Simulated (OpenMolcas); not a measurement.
**Mo⁴⁺ among point charges: CASSCF and CASPT2 levels and susceptibility**

How does a field of 5 point charges split the states of Mo⁴⁺, and what χT follows?

The numbers are computed with OpenMolcas 26.06 (state-averaged CASSCF and CASPT2, spin-orbit coupling by RASSI with atomic mean-field integrals), except any that are marked as measured or tabulated.

## (1) Starting point

```
Species                           : Mo⁴⁺ (molybdenum, Z = 42, 38 electrons)
Basis                             : ANO-RCC-VDZP [6s5p3d1f], 43 functions
Scalar Hamiltonian                : DKH2, point nucleus
Inactive shells                   : 1s 2s 2p 3s 3p 3d 4s 4p
Active space                      : 2 electrons in 5 orbitals (4d)
Some configurations of this space : 4d²
Orbitals                          : optimised for each spin and parity, averaged over all roots
```

The outer shells:

4d2
```
4d [↑ ][↑ ][  ][  ][  ]
```

The ion sits among 5 point charges of -2 e arranged as a square pyramid (C4v), 2.09 Å from the ion, with the axial distance 1.902 Å.

The work runs as a chain of OpenMolcas steps in one folder; each step below is one input file. Labels, J, g values, rates, χT and fits are worked out afterwards by a script from the matrices that RASSI stores.

## (2) GATEWAY and SEWARD: basis and integrals

Contents of a.inp:

```
&GATEWAY
Coord
1

Mo 0.0 0.0 0.0
Basis=ANO-RCC-VDZP
Group=NoSym
NoMove
AngMom=0.0 0.0 0.0
AMFI
XField
5 Angstrom 0
2.090000 0.000000 0.000000 -2.000000
0.000000 2.090000 0.000000 -2.000000
-2.090000 0.000000 0.000000 -2.000000
0.000000 -2.090000 0.000000 -2.000000
0.000000 0.000000 1.901900 -2.000000
&SEWARD
```

What it wrote:

```text
Basis set label: MO.ANO-RCC...6S5P3D1F.

      Electronic valence basis set:
      ------------------
      Associated Effective Charge  42.000000 au
      Associated Actual Charge     42.000000 au
      Nuclear Model: Point charge

      Shell  nPrim  nBasis  Cartesian Spherical Contaminant
         s      21       6        X
         p      18       5        X
         d      13       3                 X
         f       6       1                 X
                  Relativistic Douglas-Kroll-Hess integrals:
                    - DKH order of Hamiltonian: 2
                    - DKH order of Properties : 0
                  Atomic mean-field integrals
```

## (3) CASSCF: triplets, 10 roots

Contents of a.inp:

```
&RASSCF
FileOrb=start.orb
Symmetry=1
Spin=3
nActEl=2 0 0
Inactive=18
Ras2=5
CIRoot=10 10 1
SDav=10
CIMx=300
Iter=120 100
PrWF=0.3
OrbListing=Nothing
MaxOrb=0
>>> COPY $Project.JobIph JOB001
```

start.orb holds the contracted functions of the basis, ordered by shell, or the orbitals of the step before.

What it wrote:

```text
Wave function specifications:
      -----------------------------

      Number of closed shell electrons          36
      Number of electrons in active shells       2
      Max number of holes in RAS1 space          0
      Max nr of electrons in RAS3 space          0
      Number of inactive orbitals               18
      Number of active orbitals                  5
      Number of secondary orbitals              20
      Spin quantum number                      1.0
      State symmetry                             1
Orbital specifications:
      -----------------------

      Symmetry species                           1
                                                 a
      Frozen orbitals                            0
      Inactive orbitals                         18
      Active orbitals                            5
      RAS1 orbitals                              0
      RAS2 orbitals                              5
      RAS3 orbitals                              0
      Secondary orbitals                        20
      Deleted orbitals                           0
      Number of basis functions                 43
      Number of CSFs                            10
      Number of root(s) required                10
      Iter CI   SX   CI       RASSCF       Energy    max ROT     max BLB   max BLB  Level Ln srch  Step   QN
          iter iter root      energy       change     param      element    value   shift minimum  type update
 Nr of preliminary CI iterations:   1
      Total energies have been shifted. Add                -4000.00 au
        1   1    9    0   -52.60052067    0.00E+00   2.20E-01*  17  30 1 -3.35E-01*  0.45   0.00    SX    NO
        2   1    8    0   -52.85017231   -2.50E-01* -8.26E-02   18  34 1  4.33E-02*  0.50   0.00    SX    NO
        3   1    8    0   -52.86272481   -1.26E-02* -4.39E-02   21  28 1  1.13E-02*  0.50   0.00    SX    NO
        4   1    8    0   -52.86460480   -1.88E-03*  2.54E-02   21  28 1  6.11E-03*  0.50   0.00    SX    NO
        5   1    7    0   -52.86516501   -5.60E-04*  3.44E-02   21  28 1  3.69E-03*  0.50   2.50    LS   YES
        6   1    7    0   -52.86548750   -3.22E-04* -8.52E-03   18  31 1 -3.86E-03*  0.50   1.14    QN   YES
        7   1    7    0   -52.86553516   -4.77E-05* -4.39E-03   18  31 1 -1.66E-03*  0.50   1.52    LS   YES
        8   1    7    0   -52.86554152   -6.36E-06*  1.38E-03   18  21 1 -5.90E-04*  0.50   1.01    QN   YES
        9   1    6    0   -52.86554310   -1.58E-06*  2.00E-04   18  21 1 -1.70E-04*  0.50   1.14    QN   YES
       10   1    5    0   -52.86554315   -4.81E-08*  7.66E-05   18  21 1 -4.23E-05   0.50   1.16    QN   YES
       11   1    5    0   -52.86554315   -3.10E-09  -2.89E-05   18  21 1 -6.46E-06   0.50   1.24    QN   YES
      Convergence after 11 iterations
       12   1    5    0   -52.86554315   -2.75E-10  -2.89E-05   18  28 1 -2.42E-06   0.50   1.24    QN   YES
      Natural orbitals and occupation numbers for root  1
      sym 1:   0.027602   0.972398  -0.000000   0.972398   0.027602
      Natural orbitals and occupation numbers for root  2
      sym 1:   0.309747   0.690253   0.690253   0.309747  -0.000000
      Natural orbitals and occupation numbers for root  3
      sym 1:   0.309747   0.309747   0.690253   0.690253  -0.000000
::    RASSCF root number  1 Total energy:  -4052.91307208
::    RASSCF root number  2 Total energy:  -4052.90567438
::    RASSCF root number  3 Total energy:  -4052.90567438
::    RASSCF root number  4 Total energy:  -4052.89405793
::    RASSCF root number  5 Total energy:  -4052.87760303
::    RASSCF root number  6 Total energy:  -4052.87760303
::    RASSCF root number  7 Total energy:  -4052.85410387
::    RASSCF root number  8 Total energy:  -4052.82789548
::    RASSCF root number  9 Total energy:  -4052.82789548
::    RASSCF root number 10 Total energy:  -4052.77185183
```

## (4) Reference wave functions, singlets, 15 roots

Contents of a.inp:

```
&RASSCF
FileOrb=start.orb
Symmetry=1
Spin=1
nActEl=2 0 0
Inactive=18
Ras2=5
CIRoot=15 15 1
SDav=15
CIMx=300
Iter=120 100
PrWF=0.3
OrbListing=Nothing
MaxOrb=0
>>> COPY $Project.JobIph JOB002
```

What it wrote:

```text
Wave function specifications:
      -----------------------------

      Number of closed shell electrons          36
      Number of electrons in active shells       2
      Max number of holes in RAS1 space          0
      Max nr of electrons in RAS3 space          0
      Number of inactive orbitals               18
      Number of active orbitals                  5
      Number of secondary orbitals              20
      Spin quantum number                      0.0
      State symmetry                             1
Orbital specifications:
      -----------------------

      Symmetry species                           1
                                                 a
      Frozen orbitals                            0
      Inactive orbitals                         18
      Active orbitals                            5
      RAS1 orbitals                              0
      RAS2 orbitals                              5
      RAS3 orbitals                              0
      Secondary orbitals                        20
      Deleted orbitals                           0
      Number of basis functions                 43
      Number of CSFs                            15
      Number of root(s) required                15
      Iter CI   SX   CI       RASSCF       Energy    max ROT     max BLB   max BLB  Level Ln srch  Step   QN
          iter iter root      energy       change     param      element    value   shift minimum  type update
 Nr of preliminary CI iterations:   1
      Total energies have been shifted. Add                -4000.00 au
        1   1    8    0   -52.80788653    0.00E+00  -1.01E-02   23  36 1 -5.74E-03*  0.48   0.00    SX    NO
        2   1    7    0   -52.80826003   -3.74E-04*  2.89E-03   16  31 1 -3.36E-03*  0.48   0.00    SX    NO
        3   1    7    0   -52.80829733   -3.73E-05* -1.59E-03   16  31 1 -1.14E-03*  0.47   0.00    SX    NO
        4   1    7    0   -52.80830353   -6.20E-06* -9.09E-04   16  31 1 -4.75E-04*  0.47   0.00    SX    NO
        5   1    6    0   -52.80830496   -1.43E-06* -9.61E-04   16  31 1 -2.01E-04*  0.47   2.06    LS   YES
        6   1    6    0   -52.80830547   -5.16E-07* -1.59E-04   17  30 1  9.78E-05   0.47   1.00    QN   YES
        7   1    6    0   -52.80830553   -6.09E-08* -1.16E-04   17  30 1  3.58E-05   0.47   1.73    LS   YES
        8   1    5    0   -52.80830555   -1.32E-08*  3.62E-05   18  29 1 -9.44E-06   0.47   1.00    QN   YES
        9   1    4    0   -52.80830555   -1.08E-09   3.32E-05   18  29 1 -3.59E-06   0.47   1.90    QN   YES
      Convergence after  9 iterations
       10   1    4    0   -52.80830555   -3.15E-10   3.32E-05   16  28 1  8.76E-07   0.47   1.90    QN   YES
      Natural orbitals and occupation numbers for root  1
      sym 1:   0.340577   0.659423   0.340577   0.659423  -0.000000
      Natural orbitals and occupation numbers for root  2
      sym 1:   0.067542   0.932458   0.000000   0.932458   0.067542
      Natural orbitals and occupation numbers for root  3
      sym 1:   0.976851   0.976851   0.023149   0.023149   0.000000
::    RASSCF root number  1 Total energy:  -4052.86732930
::    RASSCF root number  2 Total energy:  -4052.86054257
::    RASSCF root number  3 Total energy:  -4052.85236709
::    RASSCF root number  4 Total energy:  -4052.85236709
::    RASSCF root number  5 Total energy:  -4052.84469894
::    RASSCF root number  6 Total energy:  -4052.83554733
::    RASSCF root number  7 Total energy:  -4052.83046483
::    RASSCF root number  8 Total energy:  -4052.83046483
::    RASSCF root number  9 Total energy:  -4052.82874935
::    RASSCF root number 10 Total energy:  -4052.80070236
::    RASSCF root number 11 Total energy:  -4052.78207980
::    RASSCF root number 12 Total energy:  -4052.78207980
::    RASSCF root number 13 Total energy:  -4052.75621384
::    RASSCF root number 14 Total energy:  -4052.74416374
::    RASSCF root number 15 Total energy:  -4052.65681237
```

## (5) RASSI: spin-orbit coupling between the states

Contents of a.inp:

```
&RASSI
NrOfJobIphs=2 10 15
1 2 3 4 5 6 7 8 9 10
1 2 3 4 5 6 7 8 9 10 11 12 13 14 15
IphNames
JOB001
JOB002
EJob
SpinOrbit
DIPRint=1.0
SOCoupling=1000.0
Subsets=2
Property=9
'ANGMOM' 1 'ANGMOM' 2 'ANGMOM' 3 'MLTPL  1' 1 'MLTPL  1' 2 'MLTPL  1' 3
'AMFI' 1 'AMFI' 2 'AMFI' 3
SOProperty=3
'ANGMOM' 1 'ANGMOM' 2 'ANGMOM' 3
```

What it wrote:

```text
SPIN-FREE ENERGIES:
  (Shifted by EMIN (a.u.) =      -4052.9130720808)

 SF State       Relative EMIN(au)   Rel lowest level(eV)    D:o, cm**(-1)      L_eff

     1             0.0000000000        0.0000000000              0.0000         2.8
     2             0.0073977028        0.2013017482           1623.6081         2.7
     3             0.0073977028        0.2013017482           1623.6081         2.7
     4             0.0190141526        0.5174014496           4173.1241         2.9
     5             0.0354690527        0.9651620924           7784.5573         2.6
     6             0.0354690527        0.9651620924           7784.5573         2.6
    11             0.0457427771        1.2447243744          10039.3791         2.1
    12             0.0525295085        1.4294007453          11528.8945         2.7
     7             0.0589682063        1.6046066368          12942.0253         2.9
    13             0.0607049951        1.6518670700          13323.2064         3.3
    14             0.0607049951        1.6518670700          13323.2064         3.3
    15             0.0683731453        1.8605280655          15006.1709         3.7
    16             0.0775247518        2.1095559657          17014.7163         3.8
    17             0.0826072527        2.2478578591          18130.1963         3.0
    18             0.0826072539        2.2478578939          18130.1966         3.0
    19             0.0843227314        2.2945384134          18506.7004         2.2
     9             0.0851765980        2.3177733069          18694.1024         1.8
     8             0.0851765980        2.3177733069          18694.1024         1.8
    20             0.1123697176        3.0577357878          24662.3023         3.3
    21             0.1309922773        3.5644814524          28749.4818         3.6
    22             0.1309922773        3.5644814524          28749.4818         3.6
    10             0.1412202510        3.8427987953          30994.2625         1.2
    23             0.1568582424        4.2683302187          34426.4049         3.4
    24             0.1689083415        4.5962301196          37071.0960         4.0
    25             0.2562597066        6.9731818563          56242.5046         1.7
     Dipole printing threshold changed to   1.00000000E+00

++ Dipole transition strengths (spin-free states):
   -----------------------------------------------
     for osc. strength at least  1.00000000E+00

  ( Max oscillator strength is only    1.0654901842546201E-003 )
--
Eigenvalues of complex Hamiltonian:
   -----------------------------------
  (Shifted by EMIN (a.u.) =      -4052.9130720808)

 SO State       Relative EMIN(au)   Rel lowest level(eV)    D:o, cm**(-1)     J-value

     1            -0.0044218887        0.0000000000              0.0000         2.0
     2            -0.0024664087        0.0532113195            429.1782         2.3
     3            -0.0024664087        0.0532113198            429.1782         2.3
     4             0.0056149096        0.2731151938           2202.8226         1.9
     5             0.0058729663        0.2801372735           2259.4595         2.6
     6             0.0080919176        0.3405180166           2746.4630         2.9
     7             0.0080919176        0.3405180166           2746.4630         2.9
     8             0.0082704509        0.3453761529           2785.6465         2.6
     9             0.0094577338        0.3776837674           3046.2250         3.5
    10             0.0193291389        0.6462983855           5212.7480         2.8
    11             0.0193291389        0.6462983855           5212.7480         2.8
    12             0.0207195186        0.6841325427           5517.9011         3.0
    13             0.0273673505        0.8650292643           6976.9315         1.1
    14             0.0314685487        0.9766285546           7877.0405         1.6
    15             0.0352486880        1.0794913832           8706.6852         1.6
    16             0.0352486880        1.0794913832           8706.6852         1.6
    17             0.0393782543        1.1918626066           9613.0202         1.3
    18             0.0396044664        1.1980181537           9662.6681         1.3
    19             0.0488842560        1.4505340929          11699.3465         1.3
    20             0.0526969972        1.5542840646          12536.1464         2.0
    21             0.0578085740        1.6933771563          13658.0079         2.6
    22             0.0578085740        1.6933771562          13658.0079         2.6
    23             0.0588901223        1.7228075855          13895.3803         2.7
    24             0.0626982556        1.8264321716          14731.1689         3.0
    25             0.0626982556        1.8264321715          14731.1689         3.0
    26             0.0685781417        1.9864320216          16021.6547         3.7
    27             0.0774907366        2.2289560852          17977.7432         3.1
    28             0.0791743289        2.2747689658          18347.2490         2.4
    29             0.0791743297        2.2747689875          18347.2492         2.4
    30             0.0816444044        2.3419831428          18889.3679         1.8
    31             0.0845406502        2.4207940067          19525.0204         1.6
    32             0.0861361589        2.4642100105          19875.1941         1.6
    33             0.0871943970        2.4930061343          20107.4505         1.7
    34             0.0872591519        2.4947682066          20121.6626         1.9
    35             0.0888563633        2.5382305421          20472.2100         2.1
    36             0.0888563638        2.5382305547          20472.2101         2.1
    37             0.1132035788        3.2007520269          25815.8061         2.7
    38             0.1310259758        3.6857241567          29727.3701         2.6
    39             0.1310259758        3.6857241566          29727.3701         2.6
    40             0.1410776594        3.9592444015          31933.4597         1.8
    41             0.1417836549        3.9784555161          32088.4078         1.6
Weights of the five most important spin-orbit-free states for each spin-orbit state.

 SO State  Total energy (au)           Spin-free states, spin, and weights
 -------------------------------------------------------------------------------------------------------
    1        -0.004422       1 1.0  0.7002    2 1.0  0.1461    3 1.0  0.1461   19 0.0  0.0041    6 1.0  0.0013
    2        -0.002466       1 1.0  0.7955    3 1.0  0.1044    2 1.0  0.0878    4 1.0  0.0074   14 0.0  0.0015
    3        -0.002466       1 1.0  0.7955    2 1.0  0.1044    3 1.0  0.0878    4 1.0  0.0074   13 0.0  0.0015
    4         0.005615       3 1.0  0.4129    2 1.0  0.4129    4 1.0  0.1433   12 0.0  0.0143    5 1.0  0.0078
    5         0.005873       2 1.0  0.4979    3 1.0  0.4979    6 1.0  0.0021    5 1.0  0.0021    8 1.0  0.0001
    6         0.008092       3 1.0  0.4129    2 1.0  0.2934    1 1.0  0.1963    4 1.0  0.0909    7 1.0  0.0036
    7         0.008092       2 1.0  0.4129    3 1.0  0.2934    1 1.0  0.1963    4 1.0  0.0909    7 1.0  0.0036
    8         0.008270       3 1.0  0.4942    2 1.0  0.4942    5 1.0  0.0030    6 1.0  0.0030    7 1.0  0.0030
    9         0.009458       2 1.0  0.3479    3 1.0  0.3479    1 1.0  0.2960   15 0.0  0.0047   19 0.0  0.0013
   10         0.019329       4 1.0  0.8769    3 1.0  0.0509    2 1.0  0.0470    7 1.0  0.0073    6 1.0  0.0046
   11         0.019329       4 1.0  0.8769    2 1.0  0.0509    3 1.0  0.0470    7 1.0  0.0073    5 1.0  0.0046
   12         0.020720       4 1.0  0.8292    2 1.0  0.0771    3 1.0  0.0771    5 1.0  0.0071    6 1.0  0.0071
```

These steps: 3.7 s of run time, 1 thread, shared host.

Spin-free states:

```tsv
state	degeneracy	E (cm-1)	free-ion L (%)
triplet	1	0	F (90)
triplet	2	1624	F (89)
triplet	1	4173	F (100)
triplet	2	7785	F (76)
singlet	1	10039	D (94)
singlet	1	11529	D (68)
triplet	1	12942	F (100)
singlet	2	13323	G (70)
singlet	1	15006	G (95)
singlet	1	17015	G (94)
singlet	2	18130	G (51)
singlet	1	18507	D (80)
triplet	2	18694	P (65)
singlet	1	24662	G (68)
singlet	2	28749	G (79)
triplet	1	30994	P (90)
singlet	1	34426	G (74)
singlet	1	37071	G (100)
singlet	1	56243	S (68)
```

With spin-orbit coupling:

| E (cm-1) | Degeneracy | 2S+1 | g |
| --- | --- | --- | --- |
| 0.0 | 1 | 3 |  |
| 429.2 | 2 | 3 | 0.00 0.00 3.46 |
| 2203 | 1 | 3 |  |
| 2259 | 1 | 3 |  |
| 2746 | 2 | 3 | 0.00 0.00 1.35 |
| 2786 | 1 | 3 |  |
| 3046 | 1 | 3 |  |
| 5213 | 2 | 3 | 0.00 0.00 2.68 |
| 5518 | 1 | 3 |  |
| 6977 | 1 | 3 |  |
| 7877 | 1 | 3 |  |
| 8707 | 2 | 3 | 0.00 0.00 3.98 |
| 9613 | 1 | 3 |  |
| 9663 | 1 | 3 |  |
| 11699 | 1 | 1 |  |
| 12536 | 1 | 1 |  |
| 13658 | 2 | 3 | 0.00 0.00 2.77 |
| 13895 | 1 | 3 |  |
| 14731 | 2 | 1 | 0.00 0.00 0.06 |
| 16022 | 1 | 1 |  |
| 17978 | 1 | 1 |  |
| 18347 | 2 | 1 | 0.00 0.00 0.24 |
| 18889 | 1 | 3 |  |
| 19525 | 1 | 3 |  |

Principal g values are given for doublets only; a zero marks a field direction without first-order Zeeman splitting.

Powder χT (cm³ K/mol): 0.00 at 2 K, 0.00 at 5 K, 0.00 at 10 K, 0.01 at 20 K, 0.02 at 50 K, 0.04 at 100 K, 0.07 at 150 K, 0.11 at 200 K, 0.15 at 250 K, 0.19 at 300 K.

Orbitals of the lowest block (energies include the constant potential of the surroundings):

```tsv
shell	space	energy (hartree)	mean occupation	⟨r²⟩ (bohr²)
1s	inactive	-737.9730	2.000	0.00163
2s	inactive	-106.4143	2.000	0.0277
2p	inactive	-94.8690	6.000	0.0219
3s	inactive	-18.7091	2.000	0.208
3p	inactive	-14.8119	6.000	0.213
3d	inactive	-8.4495	10.000	0.205
4s	inactive	-2.1085	2.000	1.38
4p	inactive	-0.9178	6.000	1.64
4d	RAS2		2.000	3.23
```

(Continued in part 2 of 2.)

Of two timed runs behind this, the shorter took 1.6 s of wall time and the longer 3.7 s, on one thread (processor not recorded).
